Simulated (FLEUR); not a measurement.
# Cu3O2 (I4/mmm) in FLEUR: single point with PBEsol

Aim: the single point of Cu3O2 with PBEsol.

Program: FLEUR MaX-R8.1 (later development tree). These are calculated values, not measurements. Logs are shortened: lines on timing, memory, paths and dates and some standing lists are left out, and cuts for length are marked.

## Step 1: The structure

The structure is tetragonal, space group I4/mmm (No. 139). The conventional cell has a = 4.046 Å, b = 4.046 Å, c = 7.347 Å, α = 90.00°, β = 90.00°, γ = 90.00°. Cu (site symmetry 4/mmm) has 4 O at 2.02 Å as nearest neighbours. Cu (site symmetry -4m2) has 2 O at 1.84 Å as nearest neighbours. Around O (site symmetry mmm) lie 4 Cu at 1.84 to 2.02 Å.

The cell comes from a database or a generator and needn't be the stable form of this composition.

## Step 2: Single point, PBEsol

inp.xml

```xml
<?xml version="1.0" encoding="UTF-8" standalone="no"?>
<fleurInput fleurInputVersion="0.39">
   <comment>
      Cu3O2                                                                                               
   </comment>
   <calculationSetup>
      <cutoffs Kmax="5.47" Gmax="17.0" GmaxXC="17.0" numbands="0"/>
      <scfLoop itmax="60" minDistance="0.00001" maxIterBroyd="15" imix="Anderson" alpha="0.05" precondParam="0.0" spinf="2.0" sdNocoIR="T"/>
      <coreElectrons ctail="T" frcor="F" kcrel="0" coretail_lmax="0"/>
      <xcFunctional name="PBEs" relativisticCorrections="F"/>
      <magnetism jspins="1"/>
      <soc l_soc="F" theta="0.0" phi="0.0" spav="F"/>
      <expertModes spex="0" secvar="F"/>
      <geometryOptimization l_f="T" forcealpha="1.0" forcemix="BFGS" epsdisp="0.0005" epsforce="0.0002"/>
      <ldaU l_linMix="F" mixParam="0.05" spinf="1.0"/>
   </calculationSetup>
   <cell>
      <bzIntegration valenceElectrons="69.0" mode="hist" fermiSmearingEnergy="0.00183747">
         <kPointListSelection listName="default-1"/>
         <!-- k-points included here -->
         <xi:include xmlns:xi="http://www.w3.org/2001/XInclude" href="kpts.xml"> </xi:include>
      </bzIntegration>
      <!-- symmetry operations included here -->
      <xi:include xmlns:xi="http://www.w3.org/2001/XInclude" href="sym.xml"> </xi:include>
      <bulkLattice scale="1.0">
         <bravaisMatrix>
            <row-1>   -3.8228819349955567     3.8228819349955567     6.9421300166746782</row-1>
            <row-2>    3.8228819349955567    -3.8228819349955567     6.9421300166746782</row-2>
            <row-3>    3.8228819349955567     3.8228819349955567    -6.9421300166746782</row-3>
         </bravaisMatrix>
      </bulkLattice>
   </cell>
   <atomSpecies>
      <species name="Copper (Cu)" element="Cu" atomicNumber="29">
         <mtSphere radius="1.79" gridPoints="603" logIncrement="0.02"/>
         <atomicCutoffs lmax="8" lnonsphr="8"/>
         <electronConfig flipSpins="F">
            <coreConfig>(1s1/2) (2s1/2) (2p1/2) (2p3/2)</coreConfig>
            <valenceConfig>(3s1/2) (3p1/2) (3p3/2) (4s1/2) (3d3/2) (3d5/2)</valenceConfig>
            <stateOccupation state="(4s1/2)" spinUp="0.500000" spinDown="0.500000"/>
         </electronConfig>
         <energyParameters s="4" p="4" d="3" f="4"/>
         <lo type="SCLO" l="0" n="3" eDeriv="0"/>
         <lo type="SCLO" l="1" n="3" eDeriv="0"/>
         <lo type="SCLO" l="1" n="3" eDeriv="1"/>
         <lo type="SCLO" l="2" n="3" eDeriv="2"/>
         <lo type="SCLO" l="3" n="4" eDeriv="2"/>
      </species>
      <species name="Oxygen (O)" element="O" atomicNumber="8">
         <mtSphere radius="1.37" gridPoints="461" logIncrement="0.023"/>
         <atomicCutoffs lmax="8" lnonsphr="8"/>
         <electronConfig flipSpins="F">
            <coreConfig>(1s1/2)</coreConfig>
            <valenceConfig>(2s1/2) (2p1/2) (2p3/2)</valenceConfig>
            <stateOccupation state="(2p1/2)" spinUp="0.666667" spinDown="0.666667"/>
            <stateOccupation state="(2p3/2)" spinUp="1.333333" spinDown="1.333333"/>
         </electronConfig>
         <energyParameters s="2" p="2" d="3" f="4"/>
         <lo type="SCLO" l="0" n="2" eDeriv="2"/>
         <lo type="SCLO" l="1" n="2" eDeriv="2"/>
         <lo type="SCLO" l="2" n="3" eDeriv="2"/>
      </species>
   </atomSpecies>
   <atomGroups>
      <atomGroup species="Copper (Cu)">
         <relPos label="                   1">.0000000000 .0000000000 .0000000000</relPos>
         <force calculate="T" relaxXYZ="TTT"/>
      </atomGroup>
      <atomGroup species="Copper (Cu)">
         <relPos label="                   2">-1.000/4.000 1.000/4.000 1.000/2.000</relPos>
         <relPos label="                   3">1.000/4.000 -1.000/4.000 1.000/2.000</relPos>
         <force calculate="T" relaxXYZ="TTT"/>
      </atomGroup>
      <atomGroup species="Oxygen (O)">
         <relPos label="                   4">1.000/2.000 .0000000000 1.000/2.000</relPos>
         <relPos label="                   5">.0000000000 1.000/2.000 1.000/2.000</relPos>
         <force calculate="T" relaxXYZ="TTT"/>
      </atomGroup>
   </atomGroups>
   <output dos="F" band="F" slice="F">
      <checks vchk="F" cdinf="F"/>
      <bandDOS minEnergy="-.5*Htr" maxEnergy="0.5*Htr" sigma="0.015" storeEVData="T"/>
      <vacuumDOS vacdos="F" integ="F" star="F" nstars="0" locx1="0.0" locy1="0.0" locx2="0.0" locy2="0.0" nstm="0" tworkf="0.0"/>
      <unfoldingBand unfoldBand="F" supercellX="1" supercellY="1" supercellZ="1"/>
      <plotting iplot="0" polar="F">
         <plot TwoD="T" vec1="  1.0  0.0  0.0" vec2="  0.0  1.0  0.0" vec3="  0.0  0.0  1.0" zero="  0.0  0.0  0.0" file="plot"/>
      </plotting>
      <chargeDensitySlicing numkpt="0" minEigenval="0.0" maxEigenval="0.0" nnne="0" pallst="F"/>
      <specialOutput eonly="F"/>
      <moessbauerParams electricFieldGradient="T" isomerShift="T" coreHyperfine="T" valenceHyperfine="T"/>
      <magneticCircularDichroism mcd="F" energyLo="-10.0" energyUp="0.0"/>
   </output>
  <!-- We include the file relax.xml here to enable relaxations (see documentation) -->
  <xi:include xmlns:xi="http://www.w3.org/2001/XInclude" href="relax.xml"> <xi:fallback/> </xi:include>
</fleurInput>
```

crystal.txt

```
Cu3O2
&input cartesian=F /
-2.0229820000  2.0229820000  3.6736170000
2.0229820000  -2.0229820000  3.6736170000
2.0229820000  2.0229820000  -3.6736170000
1.8897261246
1.0 1.0 1.0

5
29 0.0000000000  0.0000000000  0.0000000000
29 0.7500000000  0.2500000000  0.5000000000
29 0.2500000000  0.7500000000  0.5000000000
8 0.5000000000  0.0000000000  0.5000000000
8 0.0000000000  0.5000000000  0.5000000000

&kpt div1=9 div2=9 div3=9 gamma=T /
```

Potentials or basis: all-electron, FLAPW.

On the command line:

```sh
> inpgen -f crystal.txt -profile fastHighL
> # inp.xml edited to the form shown
> fleur_MPI
```

The log of the run:

```text
Welcome to FLEUR        (www.flapw.de)
      MaX-Release 8.1          (www.max-centre.eu)

 ========== k-point set info ==========
 Selected k-point list: default-1
 k-point list type: mesh
 9 x 9 x 9
 Number of k points: 75

 ------------Calculation Setup---------------------------
 Number of MPI-tasks      :            1
 Number of PE/node        :            1
 Number of OMP-threads    :            1
 Most efficient MPI parallelization for:
           1           3           5          15          25          75
 Additional eigenvalue parallelization possible
 Number of basis functions:         1310
 Approximate size of matrices (H+S) per k-point:         0.026 GB
 --------------------------------------------------------
 Iteration:     1   Distance:      44.74137590 me/bohr^3
 Iteration:     2   Distance:      32.50895629 me/bohr^3
 Iteration:     3   Distance:      13.28616079 me/bohr^3
 Iteration:     4   Distance:      11.09550902 me/bohr^3
 Iteration:     5   Distance:       6.50942063 me/bohr^3
 Iteration:     6   Distance:       4.55126090 me/bohr^3
 Iteration:     7   Distance:       3.84620412 me/bohr^3
 Iteration:     8   Distance:       1.09008103 me/bohr^3
 Iteration:     9   Distance:       1.34111269 me/bohr^3
 Iteration:    10   Distance:       0.18800354 me/bohr^3
 Iteration:    11   Distance:       0.07556076 me/bohr^3
 Iteration:    12   Distance:       0.03596390 me/bohr^3
 Iteration:    13   Distance:       0.01389695 me/bohr^3
 Iteration:    14   Distance:       0.00465388 me/bohr^3
 Iteration:    15   Distance:       0.00543868 me/bohr^3
 Iteration:    16   Distance:       0.00292642 me/bohr^3
 Iteration:    17   Distance:       0.00156909 me/bohr^3
 Iteration:    18   Distance:       0.00042361 me/bohr^3
 Iteration:    19   Distance:       0.00024900 me/bohr^3
 Iteration:    20   Distance:       0.00004209 me/bohr^3
 Iteration:    21   Distance:       0.00003412 me/bohr^3
 Iteration:    22   Distance:       0.00002122 me/bohr^3
 Iteration:    23   Distance:       0.00000270 me/bohr^3

 ********************************************************************
 Run finished successfully
 Stop message:
   Structural relaxation: Done
 ********************************************************************
```

Wall time 32 min (1 thread of Arm Neoverse V2, shared host); peak memory 0.15 GiB.

Results:

```
Free energy                                           : -139078.0270 eV
Band gap on the k mesh                                : none (metal or under the smearing width)
Valence electrons inside the program's atomic spheres : Cu 16.77, 16.82; O 4.34 (radii Cu 1.79, O 1.37 bohr)
```

Core levels (eV from the Fermi level):
```
atom                                                    levels
1 Cu  1s1/2 -8838.6, 2s1/2 -1059.1, 2p1/2 -927.8, 2p3/2 -907.4
2 Cu  1s1/2 -8838.3, 2s1/2 -1058.8, 2p1/2 -927.5, 2p3/2 -907.1
3 Cu  1s1/2 -8838.3, 2s1/2 -1058.8, 2p1/2 -927.5, 2p3/2 -907.1
 4 O                                              1s1/2 -504.4
 5 O                                              1s1/2 -504.4
```

Caveat: an odd number of electrons without spin polarisation forces a metal; a magnetic or distorted state may lie lower; the run has no spin polarisation; semilocal functionals often make such compounds metallic where correlation or magnetic order opens a gap, which also shifts bond lengths. With open d or f shells a metallic result of PBEsol can be an artefact of self-interaction; +U or a hybrid may open a gap.
